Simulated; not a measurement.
# TaN: stress in a strained cell, part 2 of 2

Aim: deform TaN (zz strain of -3 %) and compute stress, forces and field gradients with LAPW, PAW and all-electron datasets made for the crystal.

DFT PBE; a database cell (COD). «Crystal datasets» are all-electron PAW datasets made for this crystal. The steps go on from the part before.

## (5) All-electron PAW on datasets made for the crystal

Input file input.yaml:

```yaml
crystal:
  lattice:
    - [2.9379988584, 0.0, 0.0]
    - [-1.4689994292, 2.5443816477, 0.0]
    - [0.0, 0.0, 2.79651]
  atoms:
    - { symbol: Ta, position: [0.3333333333, 0.6666666667, 0.5] }
    - { symbol: "N", position: [0.0, 0.0, 0.0] }
kpoints:
  mp_grid: { grid: [12, 12, 10] }
scf:
  occupations: { method: fermi_dirac, width: 0.02 }
hamiltonian:
  xc: pbe
  pseudopotentials: { kind: all_electron, datasets: crystal }
output:
  forces: true
  stress: true
  eigenvalues: true
  efg: { contact_densities: true }
```

Launch:

```console
$ dft run input.yaml --threads 1 --pin off --max-ram 3072MiB --backend cpu --events-out ev --progress --plain --runs-dir out
```

The program printed:

```text
hamiltonian.pseudopotentials.datasets: crystal makes datasets for this crystal and solves the spheres of its atoms anew in each pass: cutoff 480.0 eV, the density's 1920.0 eV; for an error of 0.50 meV an atom under PBE, 1.0 meV for the cell; an energy difference from a run of another recipe may be off by several times the error for the cell, under r2SCAN by more, where some 0.1 meV an atom stays at smaller errors; N in spheres of 0.905 Å, 5 of its electrons in bands; Ta in spheres of 1.291 Å, 27 of its electrons in bands
band count auto-derived: 22 (N_el = 32.0; filled up to band 16; 20 by the electrons, moments and atoms)
Ta: output.efg is read without spin–orbit coupling, which moves field gradients at and beside such atoms by some per cent and up to a factor of two; PAW files take it under magnetization.noncollinear and magnetization.spin_orbit
Engine: dft
Pseudopotentials: kind: all_electron
Pseudopotential: Ta, paw, valence charge 27, recommended cutoff 480 eV (normal), Koelling and Harmon's equation, gaussian nucleus
Pseudopotential: N, paw, valence charge 5, recommended cutoff 480 eV (normal), Koelling and Harmon's equation, gaussian nucleus
Functional definition: PBE
  parameter kappa = 0.804
  parameter beta = 0.06672455060314922
  exchange = pbe_x(kappa = kappa, mu = beta*pi^2/3)
  correlation = pbe_c(beta = beta)
Crystal: 2 atoms, lattice volume = 20.905 Å³
Basis set: ecut = 480 eV, 513 PW (Γ), exchange–correlation on 48×48×40 points (8 copies of the dense FFT grid, shifted against one another)
Bands: 22, of which v1, the nominal top of the filled ones, is band 16 counted from 1 (15 counted from 0)
Symmetry: 12 space group operations
Space group: P-6m2 (ITA 187), of the structure as read, at distance tolerance 2.8e-5 Å
k-points: 114 of 1440 (time reversal used)
Non-local potential: Ta, projectors of the file, l = 0: 2, l = 1: 2, l = 2: 1, l = 3: 2
Non-local potential: N, projectors of the file, l = 0: 1, l = 1: 1
PAW form: soft (Blöchl's): semilocal exchange-correlation on the pseudo side does not see the compensation charge
PAW one-centre angular grid: Ta, 590 points (default); XC on its mesh's 1803 points in the sphere
PAW one-centre angular grid: N, 110 points (default); XC on its mesh's 1923 points in the sphere
Initial density: superposition of atomic densities (neutral atoms: chi_scale 0, normalization atom)
Initial wavefunctions: pseudopotential atomic-orbital guess
Functional: x = pbe(κ = 0.804, μ = 0.2195149727645171), c = pbe(β = 0.06672455060314922)
iter 1 solved again at ethr=3.06e-2 eV; its pass at ethr=1.00e-1 eV (dr2=9.79e0 eV) is discarded
SCF iter   1: F=—  HF=-426063.830349 eV  |F-HF|=—  |Δ(HF+E_count)|=         —  Δρ=1.93e-1  dr2=9.40e0  ethr=3.06e-2  ⟨swp⟩=2.0  Hψ=12806  notcnv=0
preconditioner: auto → none  [metal: Δε(μ)=0.021 eV  Ē_g=24.445 eV  σ=0.020 eV  W_gap=0.25  n_scr=8 (ndim 8)  ℏωp=44.5 eV  f_vac=0.000  D(μ)=0.10/eV (n_scr^D=0)  sad-step TF]
SCF iter   2: F=—  HF=-426061.784943 eV  |F-HF|=—  |Δ(HF+E_count)|=    2.05e0  Δρ=7.03e-2  dr2=1.30e0  ethr=2.94e-2  ⟨swp⟩=2.9  Hψ=5221  notcnv=0
SCF iter   3: F=—  HF=-426061.416971 eV  |F-HF|=—  |Δ(HF+E_count)|=   3.68e-1  Δρ=3.47e-2  dr2=1.53e-1  ethr=4.05e-3  ⟨swp⟩=3.1  Hψ=6063  notcnv=0  defer=1
SCF iter   4: F=—  HF=-426061.419786 eV  |F-HF|=—  |Δ(HF+E_count)|=   2.82e-3  Δρ=1.29e-2  dr2=2.02e-2  ethr=4.78e-4  ⟨swp⟩=2.5  Hψ=5079  notcnv=0  defer=1
iter 5 solved again at ethr=6.96e-7 eV; its pass at ethr=6.31e-5 eV (dr2=2.23e-4 eV) is discarded
SCF iter   5: F=—  HF=-426061.422287 eV  |F-HF|=—  |Δ(HF+E_count)|=   2.50e-3  Δρ=1.25e-3  dr2=2.21e-4  ethr=6.96e-7  ⟨swp⟩=2.0  Hψ=12937  notcnv=0
SCF iter   6: F=—  HF=-426061.422223 eV  |F-HF|=—  |Δ(HF+E_count)|=   6.36e-5  Δρ=1.73e-3  dr2=7.95e-4  ethr=6.90e-7  ⟨swp⟩=3.0  Hψ=6846  notcnv=0
SCF iter   7: F=—  HF=-426061.421949 eV  |F-HF|=—  |Δ(HF+E_count)|=   2.74e-4  Δρ=4.07e-4  dr2=4.48e-5  ethr=6.90e-7  ⟨swp⟩=3.0  Hψ=5974  notcnv=0
SCF iter   8: F=—  HF=-426061.421858 eV  |F-HF|=—  |Δ(HF+E_count)|=   9.13e-5  Δρ=1.01e-4  dr2=2.73e-6  ethr=1.40e-7  ⟨swp⟩=2.1  Hψ=5945  notcnv=0
SCF iter   9: F=-426061.421857 eV  HF=-426061.421857 eV  |F-HF|=1.85e-8  |Δ(HF+E_count)|=   7.14e-7  Δρ=8.58e-6  dr2=2.02e-8  ethr=8.54e-9  ⟨swp⟩=3.0  Hψ=4512  notcnv=0
SCF 1 converged in 9 iterations: F = -426061.421858 eV  dr2 = 2.02e-8
  Residual-converged pass: ⟨swp⟩=3.0  Hψ=5993  notcnv=0  max |occ|·‖R‖ = 5.3e-6 eV (tolerance 5.3e-6 eV)  dr2=2.00e-8  dr2_onsite=1.86e-8  max |Δocc| = 3.1e-11
SCF converged after 9 iterations
Free energy (F): -426061.421858 eV
Harris-Foulkes:  -426061.421858 eV  (|F-HF|=1.85e-8)
Internal energy: -426061.421792 eV  (E = F + TS)
E sigma→0 (E₀):  -426061.421825 eV
Entropy (-TS):   -0.000066 eV (-0.033 meV/atom)
Past the cutoff: the bands carry plane waves up to 1.75 times it, of which those up to 1.5 times it add -0.000294 eV an atom, each by itself; the spheres take 0.000168 eV an atom off the energy for waves past 1.75 times it
By the cutoff:   a pressure is off by up to 0.007 GPa (1.2 times the spheres' own share and the shells' term, over an atom's volume, and 0.004 GPa: a bound that held against runs at twice the plane waves)
Past the cutoffs: a stress includes 0.0014 GPa for waves and charges beyond them, in addition to the slope of what the spheres take
In the spheres:  the bands' charges fall short by 3.0e-7 e at most (sound up to 1e-3)
Fermi energy:    26.356852 eV
--- Per-component energies (eV) ---
  The terms above E_closure are by the made datasets' own strengths, without shells solved beside the bands.
--- Forces (eV/Å), atoms counted from 1 ---
  atom   1  Ta    -0.00000000     0.00000000     0.00000000
  atom   2  N      0.00000000     0.00000000     0.00000000
  max |Σ_I F_I| component: 2.22e-16 eV/Å
--- Stress (GPa, compression-positive) ---
        9.673455       0.000000      -0.000000
        0.000000       9.673455      -0.000000
       -0.000000      -0.000000      33.178741
  P = ⅓ Tr σ = 17.5086 GPa (175.086 kbar)
--- PAW observables at the nuclei: V_zz in 10²¹ V/m², potentials from the cell's mean, atoms counted from 1 ---
  atom   1  Ta V_zz =    +3.361102   η = 0.0000   by run symmetry: allowed
            electrostatic potential = -14501.911234 V   contact ρ = 8150588.863471 e/Å³
  atom   2  N  V_zz =    -0.480793   η = 0.0000   by run symmetry: allowed
            electrostatic potential = -530.359746 V   contact ρ = 1414.178713 e/Å³
--- Band table (eV; the first three rows and the last of 114) ---
  k-point 0: bands = ["-42.0712", "-8.3262", "-8.1868", "-8.1868", "6.2021", "6.2359", "6.2359", "6.2360", "6.2360", "6.2629", "6.3250", "8.3230", "21.3603", "21.3603", "22.0255", "23.5372", "28.4872", "30.1993", "30.1993", "30.5780"]
  k-point 1: bands = ["-42.0642", "-8.4504", "-8.1762", "-8.1762", "6.2075", "6.2329", "6.2329", "6.2407", "6.2407", "6.2554", "6.3250", "8.5447", "21.4050", "21.4496", "21.4496", "24.0463", "28.8544", "28.9509", "28.9509", "31.3956"]
  k-point 2: bands = ["-42.0458", "-8.7642", "-8.1482", "-8.1482", "6.2168", "6.2270", "6.2270", "6.2373", "6.2513", "6.2513", "6.3252", "9.1532", "20.0716", "21.6847", "21.6847", "25.3227", "27.6189", "27.6189", "29.7339", "31.4656"]
  k-point 113: bands = ["-41.9133", "-9.2048", "-8.7830", "-8.7045", "6.1746", "6.2307", "6.2346", "6.2602", "6.2604", "6.2609", "6.3031", "10.3976", "17.7387", "19.5422", "22.4282", "26.0472", "30.8661", "31.5481", "33.4291", "34.1842"]
```

Wall time 22 s (1 thread of Intel Xeon Platinum 8488C (Sapphire Rapids), shared host); peak memory 0.76 GiB.

Read from it: pressure 17.51 GPa; no gap; Vzz Ta1 3.36 (η = 0.00), N2 -0.48 (η = 0.00) (10²¹ V/m²).

## (6) Stress and forces compared

Stress (GPa, compression positive):

```
          method    xx    yy     zz    yz    xz    xy
            LAPW  9.67  9.67  33.18  0.00  0.00  0.00
             PAW  9.60  9.60  33.18  0.00  0.00  0.00
crystal datasets  9.67  9.67  33.18  0.00  0.00  0.00
```

```
          method  pressure (GPa)  Vzz Ta1 (10²¹ V/m²)  Vzz N2 (10²¹ V/m²)  SCF cycles, all passes
            LAPW           17.51                    –                   –                       8
             PAW           17.46                 2.68               -0.48                       6
crystal datasets           17.51                 3.36               -0.48                       9
```

## (7) What came out

What follows sums up all 2 parts.

| quantity | value |
| --- | --- |
| pressure | LAPW 17.51, PAW 17.46, crystal datasets 17.51 GPa |
| largest shear or deviatoric stress (LAPW) | 15.67 GPa |

**Reading.** The largest part of the stress beyond the pressure is 15.67 GPa in size, in the zz component; the atoms are carried along and not relaxed. No run of the undeformed cell stands beside it, so the pressure holds what the given cell had before the change. PAW: stress within 0.07 GPa of LAPW. Crystal datasets: stress within 0.01 GPa of LAPW. Spin-orbit coupling is left out, though the cell holds Ta; in elements this heavy it can shift bands and gaps by tenths of an eV.
